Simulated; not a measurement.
# C3NNa: harmonic frequencies at the relaxed geometry in Python

At which frequencies does C3NNa vibrate? A script is to give harmonic frequencies at the relaxed geometry; the system is C3NNa. SMILES: [Na]C#CC#N.

Computed with an electronic-structure code, driven from Python. Level of theory: B3LYP+D4/def2-SVP.

**Measured values to compare with.**

From “Discovery of two metallic cyanoacetylides in IRC+10216: HMgCCCN and NaCCCN”, 2023, arxiv:2304.01066, for the gas of C3NNa: rotational constant 1321.09 ± 0.000027 MHz.

The results are compared with them further down.

## Step 1: The structure

Bond lengths: Na1–C2 2.193 Å, C2–C3 1.205 Å, C3–C4 1.412 Å, C4–N5 1.157 Å. Angles: Na1–C2–C3 180.0°, C2–C3–C4 180.0°, C3–C4–N5 180.0°.

Input file c3nna.xyz:

```xyz
5

Na    3.23540    0.49750    0.03430
C     1.06830    0.16430    0.01130
C    -0.12300   -0.01890   -0.00130
C    -1.51850   -0.23350   -0.01610
N    -2.66210   -0.40940   -0.02820
```

## Step 2: Script

freq.py

```python
import itertools

import dft
from ase import Atoms
from ase.data import atomic_numbers, covalent_radii
from ase.thermochemistry import IdealGasThermo
import numpy as np

config = {
    "basis_set": "def2-SVP",
    "functional": "b3lyp",
    "dispersion": "d4",
}

geometry = dft.Crystal.molecule_from_extxyz("c3nna.xyz")

setup = (
    geometry.calculation()
    .basis(gaussian=config["basis_set"])
    .functional(config["functional"], dispersion=config["dispersion"])
)
symbols = [site.symbol for site in geometry.cartesian_sites]
start = np.array([site.position_ang for site in geometry.cartesian_sites], dtype=float)
summary = setup.relax(force_tolerance=0.003).run(threads=1).report
end = np.array(summary["positions_ang"])

radius = [covalent_radii[atomic_numbers[s]] for s in symbols]
span = lambda where, i, j: np.linalg.norm(where[i] - where[j])
bonded = [(i, j) for i, j in itertools.combinations(range(len(symbols)), 2) if min(span(start, i, j), span(end, i, j)) < 1.2 * (radius[i] + radius[j])]
print("pair        before    after (A)")
for i, j in bonded:
    print(f"{symbols[i]}{i}-{symbols[j]}{j}".ljust(10), f"{span(start, i, j):8.4f} {span(end, i, j):8.4f}")
for first, second in list(itertools.combinations(bonded, 2)):
    shared = set(first) & set(second)
    if shared and symbols[(j := shared.pop())] != "H":
        i, k = sorted((set(first) | set(second)) - {j})
        u, v = end[i] - end[j], end[k] - end[j]
        angle = np.degrees(np.arccos(np.clip(u @ v / np.linalg.norm(u) / np.linalg.norm(v), -1, 1)))
        print(f"final angle {symbols[i]}{i}-{symbols[j]}{j}-{symbols[k]}{k}: {angle:.2f} deg")

minimum = dft.Crystal.molecule()
for symbol, place in zip(symbols, end):
    minimum = minimum.atom(symbol, place.tolist())
vibrating = (
    minimum.calculation()
    .basis(gaussian=config["basis_set"])
    .functional(config["functional"], dispersion=config["dispersion"])
    .phonons(temperatures=(200, 600, 100))
)
vib = vibrating.run(threads=1).report["vibrations"]
sums = vib["harmonic_sums"]
modes = [m["omega_inv_cm"] for m in sums["modes_at_gamma"] if m["rigid_motion"] == "no"]
print("frequencies (1/cm):", " ".join(f"{w:.0f}" for w in modes))
print("imaginary modes:", sum(w < 0 for w in modes), " zero-point energy:", round(sums["zero_point_energy_ev"], 4), "eV")
gas = IdealGasThermo(vib_energies=[w / 8065.544 for w in modes if w > 0], geometry="linear" if len(modes) == 3 * len(symbols) - 5 else "nonlinear",
                     atoms=Atoms(symbols, positions=end), symmetrynumber=1, spin=0.0)
print(f"H(298 K) - E = {gas.get_enthalpy(298.15, verbose=False):.4f} eV")
print(f"S(298 K, 1 bar) = {96485.33 * gas.get_entropy(298.15, 1e5, verbose=False):.1f} J/(mol K) with symmetry number 1")
```

## Step 3: What the engine is handed

The engine receives this input (first run):

```yaml
crystal:
  periodic: [false, false, false]
  atoms:
    - { symbol: Na, position_ang: [3.2354, 0.4975, 0.0343] }
    - { symbol: C, position_ang: [1.0683, 0.1643, 0.0113] }
    - { symbol: C, position_ang: [-0.123, -0.0189, -0.0013] }
    - { symbol: C, position_ang: [-1.5185, -0.2335, -0.0161] }
    - { symbol: "N", position_ang: [-2.6621, -0.4094, -0.0282] }
basis:
  gaussian:
    orbitals: def2-SVP
hamiltonian:
  xc: b3lyp
  dispersion: d4
relax:
  f_tol: 0.003
```

## Step 4: Launch

Started as:

```
$ python freq.py
```

Log:

```text
pair        before    after (A)
Na0-C1       2.1927   2.2365
C1-C2        1.2054   1.2382
C2-C3        1.4120   1.3745
C3-N4        1.1571   1.1681
final angle Na0-C1-C2: 180.00 deg
final angle C1-C2-C3: 180.00 deg
final angle C2-C3-N4: 180.00 deg
frequencies (1/cm): 74 74 285 285 322 626 626 953 2137 2354
imaginary modes: 0  zero-point energy: 0.4797 eV
H(298 K) - E = 0.6560 eV
S(298 K, 1 bar) = 296.7 J/(mol K) with symmetry number 1
```

Run time: 46 s. Hardware: 1 thread of Intel Xeon Platinum 8488C (Sapphire Rapids), shared host; peak memory 0.27 GiB.

## Step 5: What changed from run to run

The engine's inputs for the other runs:

Run 2, against run 1:

```diff
@@ -4,5 +4,5 @@
-    - { symbol: Na, position_ang: [3.2354, 0.4975, 0.0343] }
-    - { symbol: C, position_ang: [1.0683, 0.1643, 0.0113] }
-    - { symbol: C, position_ang: [-0.123, -0.0189, -0.0013] }
-    - { symbol: C, position_ang: [-1.5185, -0.2335, -0.0161] }
-    - { symbol: "N", position_ang: [-2.6621, -0.4094, -0.0282] }
+    - { symbol: Na, position_ang: [3.276817516933722, 0.5038772829835826, 0.03473421901355153] }
+    - { symbol: C, position_ang: [1.0664667134151922, 0.16401033904687287, 0.01128840352480804] }
+    - { symbol: C, position_ang: [-0.15730651774903595, -0.024181194297964666, -0.0016659601120858438] }
+    - { symbol: C, position_ang: [-1.515729317382826, -0.23308035001908606, -0.01606602263356028] }
+    - { symbol: "N", position_ang: [-2.6701483952170526, -0.41062607771340465, -0.028290639792713457] }
@@ -15,2 +15,5 @@
-relax:
-  f_tol: 0.003
+phonons:
+  temperatures:
+    t_min: 200.0
+    t_max: 600.0
+    t_step: 100.0
```

Lines on the test bed's own set-up are left out of the output.

## Step 6: The engine's runs

One row for each of the 2 runs:

```csv
run,kind of run,energy from run 2 (eV),SCF cycles in all,CPU time (s)
1,relaxation,0.0000,49,8.5
2,phonons,0.0000,190,37
```

## Step 7: How the relaxation of run 1 went

Step by step:

```csv
step,E - E(step 1) (eV),largest force component (eV/Å)
1,0.0000,4.6570
2,-0.0884,0.6787
3,-0.0925,0.0360
4,-0.0925,0.0025
```

Step 1 is the start.

Before: Bond lengths: Na1–C2 2.193 Å, C2–C3 1.205 Å, C3–C4 1.412 Å, C4–N5 1.157 Å. Angles: Na1–C2–C3 180.0°, C2–C3–C4 180.0°, C3–C4–N5 180.0°.

After: Bond lengths: Na1–C2 2.236 Å, C2–C3 1.238 Å, C3–C4 1.374 Å, C4–N5 1.168 Å. Angles: Na1–C2–C3 180.0°, C2–C3–C4 180.0°, C3–C4–N5 180.0°.

## Step 8: Harmonic frequencies

Frequencies (cm⁻¹; negative: imaginary): 74, 74, 285, 285, 322, 626, 626, 953, 2137, 2354.

## Step 9: Outcome

| quantity | value |
| --- | --- |
| runs compared | 2 |
| moves of the relaxation of run 1 | 3 |
| energy gained in run 1 | 0.093 eV |
| last largest force component of run 1 | 0.0025 eV/Å |
| highest frequency | 2354 cm⁻¹ |
| imaginary modes | 0 |
| zero-point energy | 0.480 eV |

**Reading.** The dearest, run 2 (phonons), took some 4.3 times as long as run 1 (relaxation). The relaxed geometry gives a rotational constant B of 1315.3 MHz for the commonest isotopes; measured is 1321.09 MHz (“Discovery of two metallic cyanoacetylides in IRC+10216: HMgCCCN and NaCCCN”, 2023, arxiv:2304.01066), a miss of -0.4 %. Ground-state constants hold zero-point motion. Run 1: The relaxation took 3 moves; the largest shift is 0.042 Å, of atom 1 (Na). All frequencies are real, so the geometry is a minimum. The values are harmonic; measured fundamentals also hold anharmonic shifts, mostly downward for stretches. Caveats:
- The frequencies are harmonic and unscaled, in a modest basis. 
- b3lyp holds the VWN-RPA fit, as in Gaussian; the form of ORCA and Turbomole is b3lyp5.
- The entropy takes a symmetry number of 1; a symmetric molecule's is lower by R ln(sigma).
